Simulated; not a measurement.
# C₈H₁₄ClHfNO: one molecule under many settings, part 2 of 2

Gaussian basis; the settings change from run to run. Earlier steps stand in the parts before.

## (8) SPW92/def2-TZVPD

Set apart from the defaults: the search for lower states set to light.

in.yaml reads:

```yaml
crystal:
  periodic: [false, false, false]
  atoms:
    - {symbol: C, position_ang: [-1.322226, -2.562368, -1.611994]}
    - {symbol: O, position_ang: [-0.886359, -1.277830, -1.322904]}
    - {symbol: Hf, position_ang: [0.244180, 0.133351, -0.700202]}
    - {symbol: Cl, position_ang: [0.939336, 1.400887, -2.619482]}
    - {symbol: N, position_ang: [-1.077818, 1.354883, 0.245337]}
    - {symbol: C, position_ang: [-2.463239, 1.077263, 0.528450]}
    - {symbol: C, position_ang: [-0.651152, 2.611615, 0.806880]}
    - {symbol: C, position_ang: [1.244541, -1.376168, 1.050109]}
    - {symbol: C, position_ang: [1.494597, -0.051601, 1.472527]}
    - {symbol: C, position_ang: [2.397607, 0.530231, 0.558163]}
    - {symbol: C, position_ang: [2.720231, -0.441656, -0.418311]}
    - {symbol: C, position_ang: [2.015360, -1.618508, -0.110230]}
    - {symbol: H, position_ang: [-2.359210, -2.695262, -1.284997]}
    - {symbol: H, position_ang: [-0.704450, -3.314115, -1.105472]}
    - {symbol: H, position_ang: [-1.277284, -2.748865, -2.689998]}
    - {symbol: H, position_ang: [-3.117068, 1.864640, 0.126175]}
    - {symbol: H, position_ang: [-2.655471, 1.018201, 1.611127]}
    - {symbol: H, position_ang: [-2.766993, 0.130170, 0.079011]}
    - {symbol: H, position_ang: [-1.243077, 3.447639, 0.408281]}
    - {symbol: H, position_ang: [0.394963, 2.822125, 0.562519]}
    - {symbol: H, position_ang: [-0.749338, 2.630308, 1.903905]}
    - {symbol: H, position_ang: [0.582690, -2.081198, 1.532495]}
    - {symbol: H, position_ang: [1.056613, 0.433594, 2.332003]}
    - {symbol: H, position_ang: [2.780718, 1.540073, 0.592471]}
    - {symbol: H, position_ang: [3.370427, -0.290415, -1.266614]}
    - {symbol: H, position_ang: [2.032422, -2.536975, -0.679260]}
basis:
  gaussian: {orbitals: def2-TZVPD}
hamiltonian: {xc: {name: SPW92}}
scf: {lower_state_search: light}
```

On the command line:

```console
$ dft run in.yaml --threads 11 --pin off --events-out ev --progress --plain --max-ram 174080MiB --backend cuda --devices 0, --max-vram 75GiB
```

The program printed:

```text
Functional definition: SPW92
  name "SPW92"
  cite "Dirac, Proc. Camb. Phil. Soc. 26, 376 (1930) doi:10.1017/S0305004100016108"
  cite "Slater, Phys. Rev. 81, 385 (1951) doi:10.1103/PhysRev.81.385"
  cite "Perdew & Wang, Phys. Rev. B 45, 13244 (1992) doi:10.1103/PhysRevB.45.13244"
  exchange = slater_x
  correlation = pw_c
3116 factors; their error is unknown
mean field evaluation 1: about -25710.6603 eV, gradient 1.3e2 eV
mean field evaluation 2: about -25484.4691 eV, gradient 3.3e2 eV
mean field evaluation 4: about -25747.3477 eV, gradient 4.9e1 eV
mean field evaluation 8: about -25751.9943 eV, gradient 9.3e-1 eV
mean field evaluation 16: about -25751.8861 eV, gradient 7.8e-2 eV
mean field -25751.88611257 eV, -946.3643593816 hartree, gradient 3.6e-5 eV, S^2 0.000000; 0 other end points of the search recorded, 0 dependent functions left out
reference -25751.88619708 eV, -946.3643624874 hartree; 53, 53 occupied and 535, 535 virtual orbitals, 3116 factors
Total energy: -25751.88619708 eV, -946.3643624874 hartree
```

It took 6 s on 1 × H100 with 11 threads of AMD EPYC 7R13, shared host; peak host memory 1.2 GiB.

## (9) CAM-B3LYP/x2c-TZVPPall

Options: coordinates scaled by 0.96, D4 dispersion, high accuracy, the search for lower states set to light.

in.yaml reads:

```yaml
crystal:
  periodic: [false, false, false]
  atoms:
    - {symbol: C, position_ang: [-1.269337, -2.459874, -1.547514]}
    - {symbol: O, position_ang: [-0.850905, -1.226716, -1.269988]}
    - {symbol: Hf, position_ang: [0.234413, 0.128017, -0.672194]}
    - {symbol: Cl, position_ang: [0.901763, 1.344852, -2.514703]}
    - {symbol: N, position_ang: [-1.034705, 1.300688, 0.235524]}
    - {symbol: C, position_ang: [-2.364709, 1.034172, 0.507312]}
    - {symbol: C, position_ang: [-0.625106, 2.507150, 0.774605]}
    - {symbol: C, position_ang: [1.194760, -1.321121, 1.008105]}
    - {symbol: C, position_ang: [1.434813, -0.049537, 1.413626]}
    - {symbol: C, position_ang: [2.301703, 0.509022, 0.535836]}
    - {symbol: C, position_ang: [2.611422, -0.423989, -0.401579]}
    - {symbol: C, position_ang: [1.934746, -1.553767, -0.105821]}
    - {symbol: H, position_ang: [-2.264842, -2.587451, -1.233597]}
    - {symbol: H, position_ang: [-0.676272, -3.181550, -1.061253]}
    - {symbol: H, position_ang: [-1.226193, -2.638910, -2.582398]}
    - {symbol: H, position_ang: [-2.992385, 1.790054, 0.121128]}
    - {symbol: H, position_ang: [-2.549252, 0.977473, 1.546682]}
    - {symbol: H, position_ang: [-2.656313, 0.124964, 0.075850]}
    - {symbol: H, position_ang: [-1.193354, 3.309734, 0.391950]}
    - {symbol: H, position_ang: [0.379165, 2.709240, 0.540018]}
    - {symbol: H, position_ang: [-0.719365, 2.525095, 1.827748]}
    - {symbol: H, position_ang: [0.559383, -1.997950, 1.471195]}
    - {symbol: H, position_ang: [1.014348, 0.416250, 2.238723]}
    - {symbol: H, position_ang: [2.669489, 1.478470, 0.568772]}
    - {symbol: H, position_ang: [3.235610, -0.278798, -1.215949]}
    - {symbol: H, position_ang: [1.951125, -2.435496, -0.652090]}
basis:
  gaussian: {orbitals: x2c-TZVPPall}
hamiltonian: {xc: {name: CAM-B3LYP}, dispersion: d4}
accuracy: high
scf: {lower_state_search: light}
output: {forces: true}
```

The command is unchanged.

The program printed (excerpt; [...] marks lines left out):

```text
Functional definition: CAM-B3LYP
  name "CAM-B3LYP"
  cite "Yanai, Tew & Handy, Chem. Phys. Lett. 393, 51 (2004) doi:10.1016/j.cplett.2004.06.011"
  cite "Iikura, Tsuneda, Yanai & Hirao, J. Chem. Phys. 115, 3540 (2001) doi:10.1063/1.1383587"
  cite "Becke, Phys. Rev. A 38, 3098 (1988) doi:10.1103/PhysRevA.38.3098"
  cite "Lee, Yang & Parr, Phys. Rev. B 37, 785 (1988) doi:10.1103/PhysRevB.37.785"
  cite "Vosko, Wilk & Nusair, Can. J. Phys. 58, 1200 (1980) doi:10.1139/p80-159"
[...]
  # Exact exchange under (alpha + beta erf(omega r))/r, Becke's under what is left of 1/r.
[...]
11376 factors; integrals over basis functions are off by at most 2.1e-7 eV
1182 factors; integrals over basis functions are off by at most 6.3e-9 eV
[...]
Atom 16 at    -2.549252     0.977473     1.546682 Å, force    -0.346250    -0.094597     1.524528 eV/Å
Atom 17 at    -2.656313     0.124964     0.075850 Å, force    -0.576527    -1.357911    -0.598939 eV/Å
Atom 18 at    -1.193354     3.309734     0.391950 Å, force    -0.804034     1.239988    -0.524465 eV/Å
Atom 19 at     0.379165     2.709240     0.540018 Å, force     1.481044     0.422803    -0.279271 eV/Å
Atom 20 at    -0.719365     2.525095     1.827748 Å, force    -0.117410     0.091177     1.552954 eV/Å
Atom 21 at     0.559383    -1.997950     1.471195 Å, force    -1.012010    -1.096784     0.754518 eV/Å
Atom 22 at     1.014348     0.416250     2.238723 Å, force    -0.658552     0.740253     1.338225 eV/Å
Atom 23 at     2.669489     1.478470     0.568772 Å, force     0.591424     1.552684     0.055882 eV/Å
Atom 24 at     3.235610    -0.278798    -1.215949 Å, force     1.015972     0.222280    -1.295375 eV/Å
Atom 25 at     1.951125    -2.435496    -0.652090 Å, force     0.038727    -1.424242    -0.873222 eV/Å
Dipole moment:    -0.162869    -0.415027     0.500642 e Å
```

Wall time 23 s (1 × H100 with 11 threads of AMD EPYC 7R13, shared host); peak host memory 3.4 GiB.

Largest force 1.916 eV/Å, dipole 3.22 D.

## (10) The runs in one table

| level | charge | multiplicity | geometry | functions | energy (eV) | time |
| --- | --- | --- | --- | --- | --- | --- |
| SPW92/def2-TZVP | 0 | 1 | shaken | 471 | -25743.334 | 10 s |
| r2SCAN50/def2-TZVP | -1 | 2 | relaxed | 471 | -25888.472 | 15 s |
| rPW86-PBE/def2-SVPD | 0 | 1 | shaken | 377 | -25920.888 | 9 s |
| SVWN5/def2-SVPD | 0 | 1 | relaxed | 377 | -25735.668 | 8 s |
| r2SCANh/def2-TZVPP | 0 | 1 | relaxed | 604 | -25893.376 | 9 s |
| wPBEh/def2-TZVPP | 0 | 1 | scaled | 604 | -25882.419 | 8 s |
| SPW92/def2-TZVPD | 0 | 1 | relaxed | 588 | -25751.886 | 6 s |
| CAM-B3LYP/x2c-TZVPPall | 0 | 1 | scaled | 645 | -435013.960 | 23 s |

## (11) Results

The summary covers parts 1 to 2.

| quantity | value |
| --- | --- |
| runs | 8 |
| quickest | SPW92/def2-TZVPD, 6 s |
| slowest | CAM-B3LYP/x2c-TZVPPall, 23 s |
| spread of total energies, same state and geometry | 157.7 eV |
| dipole, same state and geometry | 3.40 to 3.49 D |

**Reading.** Run time spans a factor of 4, from SPW92/def2-TZVPD to CAM-B3LYP/x2c-TZVPPall. The jobs differ in tasks and options as well as level. At the PBE0-D4/def2-TZVP geometry and in the same state, runs without warnings or point charges leave forces up to 0.86 eV/Å (SVWN5/def2-SVPD), against 7.3 eV/Å where the atoms were moved.
